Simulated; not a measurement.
# ZrC: stress in a strained cell

ZrC is deformed so: equal xx and yy strain of +2 %. What stress and forces result, by LAPW, PAW and all-electron datasets made for the crystal?

Program: an electronic-structure code. Level of theory: DFT PBEsol, scalar-relativistic. These are calculated values, not measurements.

**1. Starting point**

The structure is cubic, space group Fm-3m (No. 225). The conventional cell has a = 4.700 Å, b = 4.700 Å, c = 4.700 Å, α = 90.00°, β = 90.00°, γ = 90.00°. Zr (site symmetry m-3m) is surrounded by 6 C at 2.35 Å. Around C (site symmetry m-3m) lie 6 Zr at 2.35 Å.

As a file:

```cif
data_structure
_symmetry_space_group_name_H-M 'P 1'
_symmetry_Int_Tables_number 1
_cell_length_a 3.3237
_cell_length_b 3.3237
_cell_length_c 3.3237
_cell_angle_alpha 60.000
_cell_angle_beta 60.000
_cell_angle_gamma 60.000
_cell_volume 25.96
loop_
_atom_site_label
_atom_site_type_symbol
_atom_site_fract_x
_atom_site_fract_y
_atom_site_fract_z
_atom_site_occupancy
Zr1 Zr 0.50000 0.50000 0.50000 1
C1 C 0.00000 0.00000 0.00000 1
```

Atoms are numbered in the order of the input: Zr1, C2.

**2. The deformed structure**

Space group Fm-3m before, I4/mmm after.

**3. Full-potential LAPW**

Input file input.yaml:

```yaml
crystal:
  lattice:
    - [0.0, 2.3972142, 2.35021]
    - [2.3972142, 0.0, 2.35021]
    - [2.3972142, 2.3972142, 0.0]
  atoms:
    - { symbol: Zr, position: [0.5, 0.5, 0.5] }
    - { symbol: C, position: [0.0, 0.0, 0.0] }
kpoints:
  mp_grid: { grid: [15, 15, 15] }
  band_path:
    path:
      - [0.0, 0.0, 0.0]
      - [0.0, 0.5, 0.5]
      - [0.25, 0.75, 0.5]
      - [0.0, 0.5, 0.0]
      - [0.0, 0.0, 0.0]
      - [0.5, 0.5, 0.0]
      - [0.38005, 0.61995, 0.0]
      - [-0.38005, 0.38005, 0.0]
      - [0.0, 0.0, 0.0]
    npoints: 5
scf:
  occupations: { method: fermi_dirac, width: 0.05 }
hamiltonian:
  xc: pbesol
  pseudopotentials: { kind: all_electron, lapw: { basis_error: 0.00025 } }
output:
  forces: true
  stress: true
  eigenvalues: true
```

Run with:

```console
$ dft run input.yaml --threads 1 --pin off --max-ram 3072MiB --backend cpu --events-out ev --progress --plain --runs-dir out
```

Log:

```text
LAPW: plane waves up to 8.848 Å⁻¹, error target 2.5e-4 eV per atom; small_component_spin mean_spin; C in spheres of 1.053 Å, 6 of its electrons in bands, Dirac shells []; Zr in spheres of 1.297 Å, 30 of its electrons in bands, Dirac shells []
Engine: dft
Pseudopotentials: kind: all_electron
Pseudopotential: Zr, LAPW, valence charge 30, Koelling and Harmon's equation, gaussian nucleus
Pseudopotential: C, LAPW, valence charge 6, Koelling and Harmon's equation, gaussian nucleus
Functional definition: PBEsol
  exchange = pbesol_x
  correlation = pbesol_c
Crystal: 2 atoms, lattice volume = 27.012 Å³
Basis set: ecut = 298.27840030097013 eV, 331 PW (Γ), exchange–correlation at level 2
Bands: 22, of which v1, the nominal top of the filled ones, is band 18 counted from 1 (17 counted from 0)
Symmetry: 16 space group operations
Space group: I4/mmm (ITA 139), of the structure as read, at distance tolerance 3.0e-5 Å
k-points: 288 of 3375
Non-local potential: Zr, projectors of the file, none
Non-local potential: C, projectors of the file, none
Initial density: superposition of atomic densities (chi_scale 0.1, normalization cell, long waves kept (reshape's long-wave potential 0.00 eV rms))
Initial wavefunctions: plane waves of lowest kinetic energy (no species holds an atomic orbital)
Functional: x = pbesol(κ = 0.804, μ = 0.12345679012345678), c = pbesol(β = 0.046)
iter 1 solved again at ethr=1.48e-2 eV; its pass at ethr=1.00e-1 eV (dr2=5.34e0 eV) is discarded
SCF iter   1: F=—  HF=-98908.090825 eV  |F-HF|=—  |Δ(HF+E_count)|=         —  Δρ=1.15e-1  dr2=5.34e0  ethr=1.48e-2  ⟨swp⟩=2.0  Hψ=41903  notcnv=0
preconditioner: auto → Kerker (q_TF=auto, 2.862 Å⁻¹)  [metal: Δε(μ)=0.043 eV  Ē_g=18.070 eV  σ=0.050 eV  W_gap=0.20  n_scr=14 (ndim 8)  ℏωp=26.7 eV  f_vac=0.000  D(μ)=0.08/eV (n_scr^D=0)]
iter 2 solved again at ethr=1.84e-4 eV; its pass at ethr=1.48e-2 eV (dr2=6.64e-2 eV) is discarded
SCF iter   2: F=—  HF=-98906.361948 eV  |F-HF|=—  |Δ(HF+E_count)|=    1.73e0  Δρ=1.90e-2  dr2=6.60e-2  ethr=1.84e-4  ⟨swp⟩=2.0  Hψ=31954  notcnv=0
SCF iter   3: F=—  HF=-98906.350920 eV  |F-HF|=—  |Δ(HF+E_count)|=         —  Δρ=2.43e-2  dr2=2.45e-1  ethr=1.83e-4  ⟨swp⟩=3.0  Hψ=21241  notcnv=0
the basis was enlarged: its passes take 262.6 KiB over the memory plan, 1 of 1 planned eigensolver slots
SCF iter   4: F=—  HF=-98906.327072 eV  |F-HF|=—  |Δ(HF+E_count)|=   2.38e-2  Δρ=3.13e-3  dr2=9.76e-4  ethr=1.83e-4  ⟨swp⟩=2.0  Hψ=20687  notcnv=0
SCF iter   5: F=—  HF=-98906.325412 eV  |F-HF|=—  |Δ(HF+E_count)|=   1.66e-3  Δρ=1.24e-3  dr2=2.78e-4  ethr=2.71e-6  ⟨swp⟩=3.0  Hψ=20074  notcnv=0
SCF iter   6: F=—  HF=-98906.324974 eV  |F-HF|=—  |Δ(HF+E_count)|=   4.38e-4  Δρ=5.55e-4  dr2=1.19e-4  ethr=7.72e-7  ⟨swp⟩=2.4  Hψ=19802  notcnv=0
SCF iter   7: F=—  HF=-98906.324942 eV  |F-HF|=—  |Δ(HF+E_count)|=   3.18e-5  Δρ=2.11e-4  dr2=1.38e-5  ethr=3.30e-7  ⟨swp⟩=2.0  Hψ=19608  notcnv=0
SCF iter   8: F=—  HF=-98906.324941 eV  |F-HF|=—  |Δ(HF+E_count)|=   1.14e-6  Δρ=7.27e-5  dr2=2.05e-6  ethr=3.84e-8  ⟨swp⟩=2.0  Hψ=19608  notcnv=0
SCF iter   9: F=—  HF=-98906.324941 eV  |F-HF|=—  |Δ(HF+E_count)|=   6.68e-7  Δρ=2.48e-5  dr2=2.12e-7  ethr=5.69e-9  ⟨swp⟩=2.0  Hψ=19616  notcnv=0
SCF iter  10: F=-98906.324941 eV  HF=-98906.324941 eV  |F-HF|=2.07e-9  |Δ(HF+E_count)|=   6.14e-8  Δρ=3.57e-6  dr2=3.63e-9  ethr=5.88e-10  ⟨swp⟩=2.0  Hψ=19616  notcnv=0
SCF 1 converged in 10 iterations: F = -98906.324941 eV  dr2 = 3.63e-9
NSCF: frozen V_eff on 41 k-points
SCF converged after 10 iterations
Free energy (F): -98906.324941 eV
Harris-Foulkes:  -98906.324941 eV  (|F-HF|=2.07e-9)
Internal energy: -98906.322308 eV  (E = F + TS)
E sigma→0 (E₀):  -98906.323624 eV
Entropy (-TS):   -0.002633 eV (-1.316 meV/atom)
Fermi energy:    15.665403 eV
--- Per-component energies (eV) ---
  E_band       = -4589.428690
  E_kinetic    = 102108.001631
  E_xc         = -3196.908851
  E_electrostatic = -197817.415087  (all electrons and nuclei)
  E_smearing   = -0.002633  (= −TS)
  E_closure    = 0.000000  (closes the sum)
  E_atoms      = -98887.051451  (free atoms, spherical and without spin; not in F)
  Σ components = -98906.324941   (vs F -98906.324941, Δ=0.00e0)
  Basis errors (estimates in eV, not in F): energy 8.8e-5 per atom: plane waves 8.0e-5 (4.5e-5 summed), levels above the bands 5.6e-28, relativity 7.5e-9, radial functions 8.5e-6, core shells 2.8e-12; eigenvalues (radial functions only) 6.9e-7; not estimated: angular momenta, meshes, grids; target (lapw.basis_error) 2.5e-4; muffin-tin radii C 1.053 Å, Zr 1.297 Å
--- Forces (eV/Å), atoms counted from 1 ---
  atom   1  Zr     0.00000000     0.00000000     0.00000000
  atom   2  C      0.00000000     0.00000000    -0.00000000
  max |Σ_I F_I| component: 1.85e-32 eV/Å
--- Stress (GPa, compression-positive) ---
      -14.299634       0.000000       0.000000
        0.000000     -14.299634       0.000000
        0.000000       0.000000      -8.309110
  P = ⅓ Tr σ = -12.3028 GPa (-123.028 kbar)
--- Band table (eV; the first three rows and the last of 288) ---
  k-point 0: bands = ["-381.8921", "-295.0236", "-295.0236", "-295.0143", "-247.7498", "-152.4620", "-152.4551", "-152.4551", "-152.4484", "-152.4393", "-32.4485", "-10.2177", "-10.2177", "-10.2028", "4.5312", "16.5862", "16.5862", "16.6593", "16.6593", "16.6782", "16.8446", "18.2591"]
  k-point 1: bands = ["-381.8921", "-295.0236", "-295.0236", "-295.0143", "-247.7498", "-152.4620", "-152.4551", "-152.4551", "-152.4484", "-152.4393", "-32.4448", "-10.2486", "-10.2213", "-10.2094", "4.6274", "15.8067", "15.9810", "16.0747", "16.9071", "16.9893", "17.2982", "18.8182"]
  k-point 2: bands = ["-381.8921", "-295.0236", "-295.0236", "-295.0143", "-247.7498", "-152.4620", "-152.4551", "-152.4551", "-152.4484", "-152.4393", "-32.4344", "-10.3448", "-10.2315", "-10.2177", "4.9052", "14.8046", "15.1794", "15.2658", "17.2200", "17.2854", "17.7090", "19.8994"]
  k-point 287: bands = ["-381.8921", "-295.0236", "-295.0236", "-295.0143", "-247.7498", "-152.4620", "-152.4551", "-152.4551", "-152.4484", "-152.4393", "-32.3296", "-10.8454", "-10.4978", "-10.4789", "5.7920", "13.6798", "13.8531", "15.4564", "15.7309", "20.2135", "21.0150", "21.0561"]
```

Wall time 58 s (1 thread of Arm Neoverse V1, shared host); peak memory 0.77 GiB.

Read from it: pressure -12.30 GPa; no gap.

**4. PAW with frozen cores**

Input file input.yaml:

```yaml
crystal:
  lattice:
    - [0.0, 2.3972142, 2.35021]
    - [2.3972142, 0.0, 2.35021]
    - [2.3972142, 2.3972142, 0.0]
  atoms:
    - { symbol: Zr, position: [0.5, 0.5, 0.5] }
    - { symbol: C, position: [0.0, 0.0, 0.0] }
kpoints:
  mp_grid: { grid: [15, 15, 15] }
scf:
  occupations: { method: fermi_dirac, width: 0.05 }
hamiltonian:
  xc: pbesol
  pseudopotentials: { kind: paw }
output:
  forces: true
  stress: true
  eigenvalues: true
  efg: { contact_densities: true }
```

Run with:

```console
$ dft run input.yaml --threads 1 --pin off --max-ram 3072MiB --backend cpu --events-out ev --progress --plain --runs-dir out
```

Log:

```text
Zr: output.efg is read without spin–orbit coupling, which moves field gradients at and beside such atoms by some per cent and up to a factor of two; PAW files take it under magnetization.noncollinear and magnetization.spin_orbit
[... 1 set-up line as earlier in the session ...]
Pseudopotentials: kind: paw
Pseudopotential: Zr, paw, valence charge 12, recommended cutoff 420 eV (normal)
Pseudopotential: C, paw, valence charge 4, recommended cutoff 420 eV (normal)
[... 3 set-up lines as earlier in the session ...]
Crystal: 2 atoms, lattice volume = 27.012 Å³
Basis set: ecut = 420 eV, 535 PW (Γ), exchange–correlation on 48×48×48 points (8 copies of the dense FFT grid, shifted against one another)
Bands: 12, of which v1, the nominal top of the filled ones, is band 8 counted from 1 (7 counted from 0)
[... 2 set-up lines as earlier in the session ...]
k-points: 288 of 3375
Non-local potential: Zr, projectors of the file, l = 0: 3, l = 1: 2, l = 2: 2, l = 3: 2
Non-local potential: C, projectors of the file, l = 0: 2, l = 1: 2, l = 2: 1
PAW form: soft (Blöchl's): semilocal exchange-correlation on the pseudo side does not see the compensation charge
PAW frozen core: Zr, regenerated for the run's functional, and the local potential with it (the file was generated under x = pbe(κ = 0.804, μ = 0.2195149727645171), c = pbe(β = 0.06672455060314922))
PAW frozen core: C, regenerated for the run's functional, and the local potential with it (the file was generated under x = pbe(κ = 0.804, μ = 0.2195149727645171), c = pbe(β = 0.06672455060314922))
PAW one-centre angular grid: Zr, 590 points (default); XC on 64 Gauss nodes
PAW one-centre angular grid: C, 110 points (default); XC on 64 Gauss nodes
Initial density: superposition of atomic densities (neutral atoms: chi_scale 0, normalization atom), corrected by the library's trained network
Initial wavefunctions: pseudopotential atomic-orbital guess
[... 1 set-up line as earlier in the session ...]
SCF iter   1: F=—  HF=-4377.109258 eV  |F-HF|=—  |Δ(HF+E_count)|=         —  Δρ=8.38e-3  dr2=2.43e-2  ethr=1.77e-3  ⟨swp⟩=5.0  Hψ=17345  notcnv=0
preconditioner: auto → none  [metal: Δε(μ)=0.035 eV  Ē_g=17.769 eV  σ=0.050 eV  W_gap=0.17  n_scr=8 (ndim 8)  ℏωp=26.7 eV  f_vac=0.000  D(μ)=0.32/eV (n_scr^D=0)  sad-step TF]
SCF iter   2: F=—  HF=-4377.105366 eV  |F-HF|=—  |Δ(HF+E_count)|=   3.89e-3  Δρ=5.15e-3  dr2=9.81e-3  ethr=1.52e-4  ⟨swp⟩=1.0  Hψ=5760  notcnv=0
SCF iter   3: F=—  HF=-4377.103237 eV  |F-HF|=—  |Δ(HF+E_count)|=   2.13e-3  Δρ=5.86e-4  dr2=4.37e-5  ethr=6.13e-5  ⟨swp⟩=2.0  Hψ=4805  notcnv=0
SCF iter   4: F=—  HF=-4377.103222 eV  |F-HF|=—  |Δ(HF+E_count)|=   1.46e-5  Δρ=1.34e-4  dr2=2.03e-6  ethr=2.73e-7  ⟨swp⟩=2.1  Hψ=5669  notcnv=0
iter 5 did not close the SCF: its close was put off for the readings that it lacked (scf_convergence_deferred on its scf_iter line)
SCF iter   5: F=-4377.103223 eV  HF=-4377.103223 eV  |F-HF|=2.97e-8  |Δ(HF+E_count)|=   4.75e-7  Δρ=1.63e-5  dr2=4.28e-8  ethr=1.27e-8  ⟨swp⟩=2.1  Hψ=5718  notcnv=0
SCF iter   6: F=-4377.103223 eV  HF=-4377.103223 eV  |F-HF|=1.07e-10  |Δ(HF+E_count)|=   1.68e-8  Δρ=1.59e-6  dr2=3.31e-10  ethr=2.67e-10  ⟨swp⟩=1.9  Hψ=10909  notcnv=0
SCF 1 converged in 6 iterations: F = -4377.103223 eV  dr2 = 3.31e-10
SCF converged after 6 iterations
Free energy (F): -4377.103223 eV
Harris-Foulkes:  -4377.103223 eV  (|F-HF|=1.07e-10)
Internal energy: -4377.100591 eV  (E = F + TS)
E sigma→0 (E₀):  -4377.101907 eV
Entropy (-TS):   -0.002632 eV (-1.316 meV/atom)
Fermi energy:    14.075991 eV
--- Per-component energies (eV) ---
  E_band       = -60.954918
  E_kinetic    = 419.114870
  E_local      = -616.148929  (includes V_loc(G=0)·N_el)
  E_nonlocal   = 105.886016
  E_hartree    = 183.617863
  E_xc         = -208.795004
  E_vxc        = -250.508645  (∫ρ·V_xc dr)
  E_paw        = -2994.019114  (= ΣΔE_a)
  E_vpaw       = -86.533703  (= ΣTr[D̂ρ^β])
  E_aug_tail   = 0.000031  (compensation charges beyond the density's cutoff)
  E_ewald      = -1266.943145
  E_core_change = 0.186821  (= ΣΔE_core)
  E_smearing   = -0.002632  (= −TS)
  E_closure    = -0.000000  (closes the sum)
  Σ components = -4377.103223   (vs F -4377.103223, Δ=0.00e0)
--- Forces (eV/Å), atoms counted from 1 ---
  atom   1  Zr     0.00000000     0.00000000     0.00000000
  atom   2  C     -0.00000000     0.00000000    -0.00000000
  max |Σ_I F_I| component: 2.45e-29 eV/Å
--- Stress (GPa, compression-positive) ---
      -14.356972       0.000000       0.000000
        0.000000     -14.356972       0.000000
        0.000000       0.000000      -8.363738
  P = ⅓ Tr σ = -12.3592 GPa (-123.592 kbar)
--- PAW observables at the nuclei: V_zz in 10²¹ V/m², potentials from the cell's mean, atoms counted from 1 ---
  atom   1  Zr V_zz =    -2.895557   η = 0.0000   by run symmetry: allowed
            electrostatic potential = -5928.899222 V   contact ρ = 489711.361599 e/Å³
  atom   2  C  V_zz =    -0.231606   η = 0.0000   by run symmetry: allowed
            electrostatic potential = -422.353273 V   contact ρ = 862.649794 e/Å³
--- Band table (eV; the first three rows and the last of 288) ---
  k-point 0: bands = ["-34.0408", "-11.8091", "-11.8091", "-11.7941", "2.9413", "14.9968", "14.9968", "15.0701", "15.0701", "15.0887", "15.2553", "16.6705"]
  k-point 1: bands = ["-34.0371", "-11.8399", "-11.8127", "-11.8007", "3.0375", "14.2173", "14.3917", "14.4854", "15.3179", "15.4000", "15.7089", "17.2296"]
  k-point 2: bands = ["-34.0267", "-11.9361", "-11.8228", "-11.8090", "3.3154", "13.2149", "13.5900", "13.6763", "15.6307", "15.6959", "16.1196", "18.3106"]
  k-point 287: bands = ["-33.9219", "-12.4366", "-12.0891", "-12.0701", "4.2013", "12.0898", "12.2637", "13.8668", "14.1415", "18.6241", "19.4233", "19.4644"]
```

Wall time 6.2 s (1 thread of Arm Neoverse V1, shared host); peak memory 0.41 GiB.

In short: pressure -12.36 GPa; no gap; Vzz Zr1 -2.90 (η = 0.00), C2 -0.23 (η = 0.00) (10²¹ V/m²).

[end of part 1 of 2]
